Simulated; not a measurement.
# P: scans of the energy surface, part 3 of 4

This session takes P and sets out to relax the cell and break the symmetry and see whether a relaxation comes back.

DFT r2SCAN, scalar-relativistic, plane waves, PAW. The steps go on from the part before.

## Step 4: Zero of the scan

Contents of input.yaml:

```yaml
crystal:
  lattice:
    - [9.2, 0.0, 0.0]
    - [0.0, 9.2, 0.0]
    - [0.0, 0.0, 7.4]
  atoms:
    - { symbol: P, position: [0.5, 0.5, 0.0], spin: 3.21 }
    - { symbol: P, position: [0.0, 0.0, 0.0], spin: 3.21 }
    - { symbol: P, position: [0.0, 0.5, 0.625], spin: 3.21 }
    - { symbol: P, position: [0.5, 0.0, 0.375], spin: 3.21 }
basis:
  ecutwfc: 500
kpoints:
  mp_grid: { grid: [4, 4, 4] }
hamiltonian:
  xc: r2scan
scf:
  occupations: { method: gaussian, width: 0.05 }
output:
  forces: true
  stress: true
  eigenvalues: true
  populations: true
magnetization:
  spin_polarized: true
```

Started as:

```
dft run input.yaml --threads 1 --pin off --max-ram 2560MiB --backend cpu --events-out ev --progress --plain --runs-dir out
```

Output:

```text
Warning: RAYON_NUM_THREADS=1 ignored (pool sized by the plan → 1); use --threads N
Engine: dft, x86_64-unknown-linux-gnu
Pseudopotentials: kind: paw
Pseudopotential: P, paw, valence charge 5, recommended cutoff 500 eV (meta_gga), P.paw
Functional definition: r2SCAN
  parameter k0 = 0.174
  parameter k1 = 0.065
  parameter a1 = 4.9479
  exchange = r2scan_x(k0 = k0, k1 = k1, a1 = a1)
  correlation = r2scan_c
Crystal: 4 atoms, lattice volume = 626.336 Å³
Basis set: ecut = 500 eV, 15943 PW (Γ), exchange–correlation on 288×288×216 points (64 copies of the dense FFT grid, shifted against one another)
Bands: 21, of which v1, the nominal top of the filled ones, is band 10 counted from 1 (9 counted from 0)
Symmetry: 16 space group operations
Space group: P4/nmm (ITA 129), of the structure as read, at distance tolerance 8.6e-5 Å
Magnetic group: BNS 129.411 (UNI 1071), of the structure as read, at distance tolerance 8.6e-5 Å
k-points: 18 of 64
Non-local potential: P, projectors of the file, l = 0: 2, l = 1: 2, l = 2: 2
PAW form: soft (Blöchl's): semilocal exchange-correlation on the pseudo side does not see the compensation charge
PAW frozen core: P, regenerated for the run's functional (the file was generated under x = pbe(κ = 0.804, μ = 0.2195149727645171), c = pbe(β = 0.06672455060314922))
PAW one-centre angular grid: P, 302 points (default); XC on 160 Gauss nodes
Initial density: superposition of atomic densities (chi_scale 0.1, normalization cell)
Starting moments: Σ|m| = 12.84 μB on 4 of 4 sites
Initial wavefunctions: pseudopotential atomic-orbital guess
Functional: x = r2scan, c = r2scan; τ floored in thin density (d = 2e-4 eV/Å³)
iter 1 solved again at ethr=3.84e-4 eV; its pass at ethr=3.10e-3 eV (dr2=7.69e-2 eV) is discarded
SCF iter   1: F=—  HF=-3022.333911 eV  |F-HF|=—  |Δ(HF+E_count)|=         —  Δρ=5.51e-3 (↑3.68e-3 ↓5.51e-3)  dr2=7.73e-2  dr2_τ=8.90e-3  dr2_m=1.18e-1  M=12.000 μB ∫|m|=12.000 μB  β_m=0.30  ethr=3.84e-4  ⟨swp⟩=1.0  Hψ=4728  notcnv=0
preconditioner: auto → Resta (q_TF=auto, 1.537 Å⁻¹)  ε∞=1.8  [insulator: Δε(μ)=3.252 eV  Ē_g=6.638 eV  σ=0.050 eV  W_gap=1.00  n_scr=38 (ndim 8)  ℏωp=5.9 eV  f_vac=0.431  D(μ)=0.00/eV (n_scr^D=0)  ε∞_Penn≈1.8]
spin=Collinear: Resta preconditioning applied to the charge; magnetization (m = ρ↑ − ρ↓) channel mixes plain (no charge-response kernel on spin).
SCF iter   2: F=—  HF=-3022.851042 eV  |F-HF|=—  |Δ(HF+E_count)|=   5.17e-1  Δρ=4.05e-3 (↑3.03e-3 ↓4.05e-3)  dr2=3.38e-2  dr2_τ=1.50e-3  dr2_m=6.98e-2  M=12.000 μB ∫|m|=12.000 μB  β_m=0.30  ethr=3.84e-4  ⟨swp⟩=3.4  Hψ=1958  notcnv=0  κ⁻¹=1.0e0(r=1)
spin-set hold released at iteration 2 (site moments show no strong build): the magnetisation degrees of freedom join the quasi-Newton model from the next iteration; the mixer history was kept
SCF iter   3: F=—  HF=-3022.973117 eV  |F-HF|=—  |Δ(HF+E_count)|=   1.22e-1  Δρ=2.87e-3 (↑2.87e-3 ↓2.70e-3)  dr2=1.51e-3  dr2_τ=9.81e-4  dr2_m=4.42e-2  M=12.000 μB ∫|m|=12.000 μB  β_m=1.20  ethr=1.69e-4  ⟨swp⟩=3.6  Hψ=1906  notcnv=0  κ⁻¹=2.0e-1(r=2)
SCF iter   4: F=—  HF=-3023.130809 eV  |F-HF|=—  |Δ(HF+E_count)|=   1.58e-1  Δρ=6.92e-4 (↑6.92e-4 ↓2.59e-4)  dr2=8.44e-3  dr2_τ=1.42e-4  dr2_m=2.88e-4  M=12.000 μB ∫|m|=12.000 μB  β_m=1.20  ethr=7.56e-6  ⟨swp⟩=5.1  Hψ=2832  notcnv=0  defer=4  κ⁻¹=1.1e-1(r=3)
SCF iter   5: F=—  HF=-3023.128712 eV  |F-HF|=—  |Δ(HF+E_count)|=   2.10e-3  Δρ=2.08e-4 (↑1.75e-4 ↓2.08e-4)  dr2=8.98e-4  dr2_τ=8.72e-6  dr2_m=1.33e-5  M=12.000 μB ∫|m|=12.000 μB  β_m=1.20  ethr=7.56e-6  ⟨swp⟩=3.4  Hψ=1760  notcnv=0  defer=45  κ⁻¹=2.8e-3(r=4)
SCF iter   6: F=—  HF=-3023.139473 eV  |F-HF|=—  |Δ(HF+E_count)|=   1.08e-2  Δρ=5.97e-5 (↑5.97e-5 ↓5.01e-5)  dr2=6.84e-5  dr2_τ=2.67e-6  dr2_m=6.32e-6  M=12.000 μB ∫|m|=12.000 μB  β_m=1.20  ethr=4.49e-6  ⟨swp⟩=3.3  Hψ=1732  notcnv=0  defer=52  κ⁻¹=8.0e-4(r=5)
SCF iter   7: F=—  HF=-3023.141619 eV  |F-HF|=—  |Δ(HF+E_count)|=   2.15e-3  Δρ=3.45e-5 (↑3.45e-5 ↓2.96e-5)  dr2=1.88e-5  dr2_τ=9.42e-7  dr2_m=1.07e-7  M=12.000 μB ∫|m|=12.000 μB  β_m=1.20  ethr=3.42e-7  ⟨swp⟩=3.2  Hψ=1488  notcnv=0  defer=52  κ⁻¹=5.9e-5(r=6)
SCF iter   8: F=—  HF=-3023.141922 eV  |F-HF|=—  |Δ(HF+E_count)|=   3.02e-4  Δρ=1.73e-5 (↑1.30e-5 ↓1.73e-5)  dr2=4.51e-6  dr2_τ=2.00e-7  dr2_m=1.46e-7  M=12.000 μB ∫|m|=12.000 μB  β_m=1.20  ethr=9.39e-8  ⟨swp⟩=3.8  Hψ=1603  notcnv=0  defer=52  κ⁻¹=2.1e-5(r=7)
SCF iter   9: F=—  HF=-3023.142039 eV  |F-HF|=—  |Δ(HF+E_count)|=   1.17e-4  Δρ=1.85e-6 (↑1.79e-6 ↓1.85e-6)  dr2=1.16e-7  dr2_τ=6.59e-9  dr2_m=2.80e-9  M=12.000 μB ∫|m|=12.000 μB  β_m=1.20  ethr=2.26e-8  ⟨swp⟩=4.1  Hψ=1900  notcnv=0  defer=52  κ⁻¹=4.3e-6(r=8)
SCF iter  10: F=—  HF=-3023.142054 eV  |F-HF|=—  |Δ(HF+E_count)|=   1.54e-5  Δρ=1.69e-6 (↑1.49e-6 ↓1.69e-6)  dr2=4.69e-8  dr2_τ=6.65e-9  dr2_m=3.02e-10  M=12.000 μB ∫|m|=12.000 μB  β_m=1.20  ethr=5.00e-10  ⟨swp⟩=13.4  Hψ=5528  notcnv=0  κ⁻¹=9.7e-8(r=8)
SCF iter  11: F=—  HF=-3023.142057 eV  |F-HF|=—  |Δ(HF+E_count)|=   2.68e-6  Δρ=6.59e-7 (↑6.59e-7 ↓6.47e-7)  dr2=4.39e-9  dr2_τ=1.92e-10  dr2_m=1.25e-9  M=12.000 μB ∫|m|=12.000 μB  β_m=1.20  ethr=2.35e-10  ⟨swp⟩=11.0  Hψ=5290  notcnv=0  κ⁻¹=6.7e-8(r=8)
iter 12 met the thresholds in force, and the SCF goes on: an eigenvalue changes by 12.26 meV, over its tolerance of 10.00 meV (output.eigenvalues, Limitations)
SCF iter  12: F=-3023.142058 eV  HF=-3023.142058 eV  |F-HF|=1.29e-7  |Δ(HF+E_count)|=   8.17e-7  Δρ=1.53e-7 (↑1.21e-7 ↓1.53e-7)  dr2=4.92e-10  dr2_τ=1.32e-10  dr2_m=1.37e-11  M=12.000 μB ∫|m|=12.000 μB  β_m=1.20  ethr=2.20e-11  ⟨swp⟩=8.4  Hψ=3853  notcnv=0  κ⁻¹=4.5e-8(r=8)
SCF iter  13: F=-3023.142058 eV  HF=-3023.142058 eV  |F-HF|=4.44e-8  |Δ(HF+E_count)|=   1.04e-7  Δρ=9.47e-8 (↑9.47e-8 ↓7.38e-8)  dr2=1.53e-10  dr2_τ=5.48e-11  dr2_m=1.09e-11  M=12.000 μB ∫|m|=12.000 μB  ethr=2.46e-12  ⟨swp⟩=4.3  Hψ=3182  notcnv=0
SCF 1 converged in 13 iterations: F = -3023.142058 eV  dr2 = 1.53e-10
this state was not tested for a lower state beside it, because the mixer in use, unlike msr1, does not test its closes by its own steps (another_mixer; see scf.mixing.algorithm and scf.lower_state_search)
SCF converged after 13 iterations
an eigenvalue changed by more than its tolerance at an iteration that met the thresholds in force, so the SCF went on 1 time: the last check found none over its tolerance
Magnetization: 12.0000 μB (16.0000 up, 4.0000 down)
Absolute magnetization: 12.0002 μB (∫|ρ↑−ρ↓|, with the PAW one-centre terms)
Spin contamination: 0.0014 ħ² per cell (⟨S²⟩ above its minimum at these occupations)
Per-site moments (μB) at R_I (Å): [(2.9143525727229656, 2.216036038212432), (2.9143525727229656, 2.216036038212432), (2.914444091002905, 2.216036038212432), (2.914444091002905, 2.216036038212432)]
Free energy (F): -3023.142058 eV
Harris-Foulkes:  -3023.142058 eV  (|F-HF|=4.44e-8)
Internal energy: -3023.142058 eV  (E = F + TS)
E sigma→0 (E₀):  -3023.142058 eV
Fermi energy:    -3.530358 eV
--- Per-component energies (eV) ---
  E_band       = -161.459119
  E_kinetic    = 263.888666
  E_local      = -734.362500  (includes V_loc(G=0)·N_el)
  E_nonlocal   = 133.923905
  E_hartree    = 219.580917
  E_xc         = -221.411068
  E_vxc        = -250.546630  (∫ρ·V_xc dr)
  E_paw        = -2302.422797  (= ΣΔE_a)
  E_vpaw       = -29.893048  (= ΣTr[D̂ρ^β])
  E_aug_tail   = 0.000002  (compensation charges beyond the density's cutoff)
  E_vtau       = 16.368685  (kinetic-family band-sum trace: ∫τ·v_τ [+ j·A + Jᵃ·Aᵃ] dr)
  E_ewald      = -381.975815
  E_core_change = -0.363369  (= ΣΔE_core)
  E_smearing   = -0.000000  (= −TS)
  E_closure    = -0.000000  (closes the sum)
  Σ components = -3023.142058   (vs F -3023.142058, Δ=0.00e0)
--- Forces (eV/Å), atoms counted from 1 ---
  atom   1  P      0.00000000     0.00000000     0.00000000
  atom   2  P      0.00000000     0.00000000    -0.00000000
  atom   3  P      0.00000000     0.00000000    -0.00032327
  atom   4  P      0.00000000     0.00000000     0.00032327
  max |Σ_I F_I| component: 0.00e0 eV/Å
--- Stress (GPa, compression-positive) ---
       -0.013388       0.000000       0.000000
        0.000000      -0.013388       0.000000
        0.000000       0.000000      -0.011752
  P = ⅓ Tr σ = -0.0128 GPa (-0.128 kbar)
--- Band table (eV; the first three rows and the last of 36) ---
  k-point 0 ↑: bands = ["-14.2220", "-14.2005", "-14.2005", "-14.1842", "-5.3447", "-5.3447", "-5.2675", "-5.2675", "-5.2672", "-5.1981", "-5.1934", "-5.1325", "-5.1017", "-5.1017", "-5.1014", "-5.1014", "0.4815", "1.9934", "2.0273", "2.4658", "2.5463"]
  k-point 1 ↑: bands = ["-14.2200", "-14.2012", "-14.2003", "-14.1851", "-5.3277", "-5.3277", "-5.2646", "-5.2646", "-5.2581", "-5.2058", "-5.2009", "-5.1592", "-5.1192", "-5.1192", "-5.1037", "-5.1037", "0.7316", "2.1318", "2.2886", "2.3087", "2.6993"]
  k-point 2 ↑: bands = ["-14.2177", "-14.2022", "-14.2002", "-14.1861", "-5.3041", "-5.3041", "-5.2670", "-5.2670", "-5.2368", "-5.2154", "-5.2084", "-5.1958", "-5.1319", "-5.1319", "-5.1120", "-5.1120", "1.3682", "1.4199", "2.6995", "2.7485", "2.7661"]
  k-point 17 ↓: bands = ["-10.5489", "-10.5489", "-10.5482", "-10.5482", "-1.9495", "-1.9495", "-1.9398", "-1.9398", "-1.7377", "-1.7377", "-1.7215", "-1.7215", "-1.6372", "-1.6372", "-1.6294", "-1.6294", "4.5492", "4.5492", "4.5830", "4.5830", "5.0830"]
--- Löwdin populations: 4 sites ---
  site symbol       q [e]    m [muB]
     0      P      4.9960     2.9966
     1      P      4.9960     2.9966
     2      P      4.9959     2.9965
     3      P      4.9959     2.9965
  spilling = 0.000810 (of n_electrons = 20.000000)
```

Run time: 1.7 min. Hardware: 1 thread of Intel Xeon Platinum 8488C (Sapphire Rapids), shared host; peak memory 2.2 GiB.

Site by site:

```
atom  moment in the atom's sphere (μB)  Löwdin electrons
  P1                              2.91              5.00
  P2                              2.91              5.00
  P3                              2.91              5.00
  P4                              2.91              5.00
```

The reference gives a free energy of -3023.1421 eV, pressure -0.01 GPa, largest force 0.000 eV/Å and gap on the mesh 3.14 eV.

## Step 5: Breaking the symmetry

Cell sheared at random, sigma 0.06, atoms nudged by 0.01 Å. Displacements in the unstrained cell, with the mean shift removed:

```
atom  ux (Å)  uy (Å)  uz (Å)
  P1  -0.008   0.004   0.008
  P2   0.004   0.004  -0.008
  P3  -0.005  -0.007   0.007
  P4   0.009   0.000  -0.007
```

Strain (xx, yy, zz, yz, xz, xy; engineering shear): (0.0195, -0.0404, 0.0209, 0.0182, 0.0910, 0.0413).

## Step 6: Single point of the disturbed structure

Contents of input.yaml:

```yaml
crystal:
  lattice:
    - [9.3793232554, 0.1901754639, 0.4184711382]
    - [0.1901754639, 8.8287752411, 0.0838616291]
    - [0.3365963503, 0.0674539191, 7.5543555571]
  atoms:
    - { symbol: P, position: [0.4991311834, 0.5004043911, 0.0010772336], spin: 3.21 }
    - { symbol: P, position: [0.0004737452, 0.0003995581, -0.0010697155], spin: 3.21 }
    - { symbol: P, position: [-0.0005511262, 0.4992120885, 0.6259038309], spin: 3.21 }
    - { symbol: P, position: [0.5009461976, -1.60377e-05, 0.3740886511], spin: 3.21 }
basis:
  ecutwfc: 500
kpoints:
  mp_grid: { grid: [4, 4, 4] }
hamiltonian:
  xc: r2scan
scf:
  occupations: { method: gaussian, width: 0.05 }
output:
  forces: true
  stress: true
  eigenvalues: true
  populations: true
magnetization:
  spin_polarized: true
```

Started as:

```
dft run input.yaml --threads 1 --pin off --max-ram 2560MiB --backend cpu --events-out ev --progress --plain --runs-dir out
```

Output:

```text
Warning: RAYON_NUM_THREADS=1 ignored (pool sized by the plan → 1); use --threads N
[... 9 set-up lines as earlier in the session ...]
Crystal: 4 atoms, lattice volume = 624.001 Å³
Basis set: ecut = 500 eV, 15793 PW (Γ), exchange–correlation on 288×288×240 points (64 copies of the dense FFT grid, shifted against one another)
Bands: 21, of which v1, the nominal top of the filled ones, is band 10 counted from 1 (9 counted from 0)
Symmetry: 1 space group operations
Space group: P1 (ITA 1), of the structure as read, at distance tolerance 8.5e-5 Å
Magnetic group: BNS 1.1 (UNI 1), of the structure as read, at distance tolerance 8.5e-5 Å
k-points: 36 of 64 (time reversal used)
[... 5 set-up lines as earlier in the session ...]
Starting moments: Σ|m| = 12.84 μB on 4 of 4 sites
[... 2 set-up lines as earlier in the session ...]
iter 1 solved again at ethr=3.84e-4 eV; its pass at ethr=3.10e-3 eV (dr2=7.68e-2 eV) is discarded
SCF iter   1: F=—  HF=-3022.334207 eV  |F-HF|=—  |Δ(HF+E_count)|=         —  Δρ=5.52e-3 (↑3.69e-3 ↓5.52e-3)  dr2=7.72e-2  dr2_τ=8.90e-3  dr2_m=1.18e-1  M=12.000 μB ∫|m|=12.000 μB  β_m=0.30  ethr=3.84e-4  ⟨swp⟩=1.1  Hψ=9427  notcnv=0
preconditioner: auto → Resta (q_TF=auto, 1.538 Å⁻¹)  ε∞=1.8  [insulator: Δε(μ)=3.223 eV  Ē_g=6.639 eV  σ=0.050 eV  W_gap=1.00  n_scr=34 (ndim 8)  ℏωp=5.9 eV  f_vac=0.432  D(μ)=0.00/eV (n_scr^D=0)  ε∞_Penn≈1.8]
spin=Collinear: Resta preconditioning applied to the charge; magnetization (m = ρ↑ − ρ↓) channel mixes plain (no charge-response kernel on spin).
SCF iter   2: F=—  HF=-3022.854976 eV  |F-HF|=—  |Δ(HF+E_count)|=   5.21e-1  Δρ=4.06e-3 (↑3.04e-3 ↓4.06e-3)  dr2=3.37e-2  dr2_τ=1.51e-3  dr2_m=6.98e-2  M=12.000 μB ∫|m|=12.000 μB  β_m=0.30  ethr=3.84e-4  ⟨swp⟩=3.5  Hψ=3945  notcnv=0  defer=1  κ⁻¹=1.0e0(r=1)
spin-set hold released at iteration 2 (site moments show no strong build): the magnetisation degrees of freedom join the quasi-Newton model from the next iteration; the mixer history was kept
SCF iter   3: F=—  HF=-3022.972542 eV  |F-HF|=—  |Δ(HF+E_count)|=   1.18e-1  Δρ=2.87e-3 (↑2.87e-3 ↓2.70e-3)  dr2=1.51e-3  dr2_τ=9.88e-4  dr2_m=4.42e-2  M=12.000 μB ∫|m|=12.000 μB  β_m=1.20  ethr=1.69e-4  ⟨swp⟩=4.0  Hψ=3957  notcnv=0  defer=16  κ⁻¹=2.0e-1(r=2)
SCF iter   4: F=—  HF=-3023.130899 eV  |F-HF|=—  |Δ(HF+E_count)|=   1.58e-1  Δρ=6.93e-4 (↑6.93e-4 ↓2.59e-4)  dr2=8.42e-3  dr2_τ=1.45e-4  dr2_m=2.88e-4  M=12.000 μB ∫|m|=12.000 μB  β_m=1.20  ethr=7.57e-6  ⟨swp⟩=4.7  Hψ=5328  notcnv=0  defer=73  κ⁻¹=1.1e-1(r=3)
SCF iter   5: F=—  HF=-3023.128859 eV  |F-HF|=—  |Δ(HF+E_count)|=   2.04e-3  Δρ=2.08e-4 (↑1.75e-4 ↓2.08e-4)  dr2=8.89e-4  dr2_τ=8.94e-6  dr2_m=1.40e-5  M=12.000 μB ∫|m|=12.000 μB  β_m=1.20  ethr=7.57e-6  ⟨swp⟩=3.4  Hψ=3222  notcnv=0  defer=104  κ⁻¹=2.8e-3(r=4)
SCF iter   6: F=—  HF=-3023.139335 eV  |F-HF|=—  |Δ(HF+E_count)|=   1.05e-2  Δρ=6.02e-5 (↑6.02e-5 ↓5.16e-5)  dr2=7.36e-5  dr2_τ=2.67e-6  dr2_m=6.29e-6  M=12.000 μB ∫|m|=12.000 μB  β_m=1.20  ethr=4.45e-6  ⟨swp⟩=3.6  Hψ=3464  notcnv=0  defer=104  κ⁻¹=8.7e-4(r=5)
SCF iter   7: F=—  HF=-3023.141555 eV  |F-HF|=—  |Δ(HF+E_count)|=   2.22e-3  Δρ=3.49e-5 (↑3.49e-5 ↓2.90e-5)  dr2=1.88e-5  dr2_τ=9.86e-7  dr2_m=1.48e-7  M=12.000 μB ∫|m|=12.000 μB  β_m=1.20  ethr=3.68e-7  ⟨swp⟩=2.7  Hψ=2902  notcnv=0  defer=109  κ⁻¹=6.1e-5(r=6)
SCF iter   8: F=—  HF=-3023.141905 eV  |F-HF|=—  |Δ(HF+E_count)|=   3.50e-4  Δρ=1.81e-5 (↑1.31e-5 ↓1.81e-5)  dr2=4.56e-6  dr2_τ=2.11e-7  dr2_m=1.96e-7  M=12.000 μB ∫|m|=12.000 μB  β_m=1.20  ethr=9.42e-8  ⟨swp⟩=3.9  Hψ=3085  notcnv=0  defer=109  κ⁻¹=2.2e-5(r=7)
SCF iter   9: F=—  HF=-3023.142006 eV  |F-HF|=—  |Δ(HF+E_count)|=   1.00e-4  Δρ=1.89e-6 (↑1.73e-6 ↓1.89e-6)  dr2=1.30e-7  dr2_τ=6.53e-9  dr2_m=2.41e-9  M=12.000 μB ∫|m|=12.000 μB  β_m=1.20  ethr=2.28e-8  ⟨swp⟩=4.3  Hψ=3967  notcnv=0  defer=107  κ⁻¹=4.7e-6(r=8)
Error: SIGTERM received: cancelled by the caller after 9 completed SCF iterations
```

Wall time 2.5 min (1 thread of Intel Xeon Platinum 8488C (Sapphire Rapids), shared host).

The run hit its time limit, so its numbers aren't used.

[end of part 3 of 4]
